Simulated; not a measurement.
# Ionisation energy and size from Rb⁺ to Pd⁺

How do ionisation energy and radius run along this set of elements? Each needs two runs, the species and its ion; the difference of their energies is the Δ-SCF value.

Method: scalar-relativistic Kohn-Sham, PBE, spin-polarised, spherical densities, point nucleus; open shells are filled with parallel spins first. Code: a radial shooting solver on a logarithmic mesh, Libxc functionals.

### 1 What is computed

```
species : Rb⁺, Sr⁺, Zr⁺, Nb⁺, Mo⁺, Tc⁺, Ru⁺, Rh⁺, Pd⁺
runs    : 18, each species and its next ion
```

### 2 Rb⁺, [Kr]

Input:

```text
Z 37
configuration [Kr]
relativity scalar-relativistic
functional pbe,pbe
spin polarised
nucleus point
c 137.035999084
```

### 3 Rb²⁺, [Ar] 3d10 4s2 4p5

Input:

```text
Z 37
configuration [Ar] 3d10 4s2 4p5
relativity scalar-relativistic
functional pbe,pbe
spin polarised
nucleus point
c 137.035999084
```

### 4 Sr⁺, [Kr] 5s1

Input:

```text
Z 38
configuration [Kr] 5s1
relativity scalar-relativistic
functional pbe,pbe
spin polarised
nucleus point
c 137.035999084
```

### 5 Sr²⁺, [Kr]

Input:

```text
Z 38
configuration [Kr]
relativity scalar-relativistic
functional pbe,pbe
spin polarised
nucleus point
c 137.035999084
```

### 6 Zr⁺, [Kr] 4d2 5s1

Input:

```text
Z 40
configuration [Kr] 4d2 5s1
relativity scalar-relativistic
functional pbe,pbe
spin polarised
nucleus point
c 137.035999084
```

### 7 Zr²⁺, [Kr] 4d2

Input:

```text
Z 40
configuration [Kr] 4d2
relativity scalar-relativistic
functional pbe,pbe
spin polarised
nucleus point
c 137.035999084
```

### 8 Nb⁺, [Kr] 4d4

Input:

```text
Z 41
configuration [Kr] 4d4
relativity scalar-relativistic
functional pbe,pbe
spin polarised
nucleus point
c 137.035999084
```

### 9 Nb²⁺, [Kr] 4d3

Input:

```text
Z 41
configuration [Kr] 4d3
relativity scalar-relativistic
functional pbe,pbe
spin polarised
nucleus point
c 137.035999084
```

### 10 Mo⁺, [Kr] 4d5

Input:

```text
Z 42
configuration [Kr] 4d5
relativity scalar-relativistic
functional pbe,pbe
spin polarised
nucleus point
c 137.035999084
```

### 11 Mo²⁺, [Kr] 4d4

Input:

```text
Z 42
configuration [Kr] 4d4
relativity scalar-relativistic
functional pbe,pbe
spin polarised
nucleus point
c 137.035999084
```

### 12 Tc⁺, [Kr] 4d5 5s1

Input:

```text
Z 43
configuration [Kr] 4d5 5s1
relativity scalar-relativistic
functional pbe,pbe
spin polarised
nucleus point
c 137.035999084
```

### 13 Tc²⁺, [Kr] 4d5

Input:

```text
Z 43
configuration [Kr] 4d5
relativity scalar-relativistic
functional pbe,pbe
spin polarised
nucleus point
c 137.035999084
```

### 14 Ru⁺, [Kr] 4d7

Input:

```text
Z 44
configuration [Kr] 4d7
relativity scalar-relativistic
functional pbe,pbe
spin polarised
nucleus point
c 137.035999084
```

### 15 Ru²⁺, [Kr] 4d6

Input:

```text
Z 44
configuration [Kr] 4d6
relativity scalar-relativistic
functional pbe,pbe
spin polarised
nucleus point
c 137.035999084
```

### 16 Rh⁺, [Kr] 4d8

Input:

```text
Z 45
configuration [Kr] 4d8
relativity scalar-relativistic
functional pbe,pbe
spin polarised
nucleus point
c 137.035999084
```

### 17 Rh²⁺, [Kr] 4d7

Input:

```text
Z 45
configuration [Kr] 4d7
relativity scalar-relativistic
functional pbe,pbe
spin polarised
nucleus point
c 137.035999084
```

### 18 Pd⁺, [Kr] 4d9

Input:

```text
Z 46
configuration [Kr] 4d9
relativity scalar-relativistic
functional pbe,pbe
spin polarised
nucleus point
c 137.035999084
```

### 19 Pd²⁺, [Kr] 4d8

Input:

```text
Z 46
configuration [Kr] 4d8
relativity scalar-relativistic
functional pbe,pbe
spin polarised
nucleus point
c 137.035999084
```

**Question.** What will these runs give? Wanted: for each run, species; configuration; Δ-SCF; NIST; −ε(HOMO); its level; widest level; its <r>.

As calculated:

```tsv
species	configuration	Δ-SCF (eV)	NIST (eV)	−ε(HOMO) (eV)	its level	widest level	its <r> (bohr)
Rb⁺	[Kr]	27.360	27.290 (exp.)	21.651	4p	4p	1.71
Sr⁺	[Kr] 5s1	11.193	11.030 (exp.)	8.677	5s	5s	3.87
Zr⁺	[Kr] 4d2 5s1	13.461	13.130 (exp.)	10.535	5s	5s	3.37
Nb⁺	[Kr] 4d4	14.922	14.320 (semi-emp.)	10.150	4d	4d	2.03
Mo⁺	[Kr] 4d5	16.538	16.2 (semi-emp.)	11.424	4d	4d	1.87
Tc⁺	[Kr] 4d5 5s1	15.600	15.260 (semi-emp.)	12.157	5s	5s	2.97
Ru⁺	[Kr] 4d7	16.717	16.8 (semi-emp.)	11.383	4d	4d	1.67
Rh⁺	[Kr] 4d8	18.521	18.080 (semi-emp.)	12.852	4d	4d	1.56
Pd⁺	[Kr] 4d9	20.252	19.4 (semi-emp.)	14.265	4d	4d	1.47
```

**Reading.** Reference values: NIST Atomic Spectra Database (exp. measured, semi-emp. semi-empirical, theory a theoretical value adopted there). By these runs, which need not match the measured order, Rb⁺ holds its electron most tightly (27.360 eV) and Sr⁺ least (11.193 eV); the widest outer orbital is the 5s of Sr⁺. Against the measured or semi-empirical entries the Δ-SCF values err by +2.2 % on average (signed), at worst +4.2 % (Pd⁺). Elements between those listed are not part of this session, or gave no valid solution. Open shells are spherical and high-spin; term and fine-structure splittings are not resolved.

**Sources of the measured values.**

NIST Atomic Spectra Database reports: ionisation energy of Rb⁺ 27.2895 eV; ionisation energy of Sr⁺ 11.0303 eV; ionisation energy of Zr⁺ 13.13 eV.

Run times: 18 timed runs behind this took 0.18 to 0.22 s of wall time each (median 0.21 s), on one thread (processor not recorded).
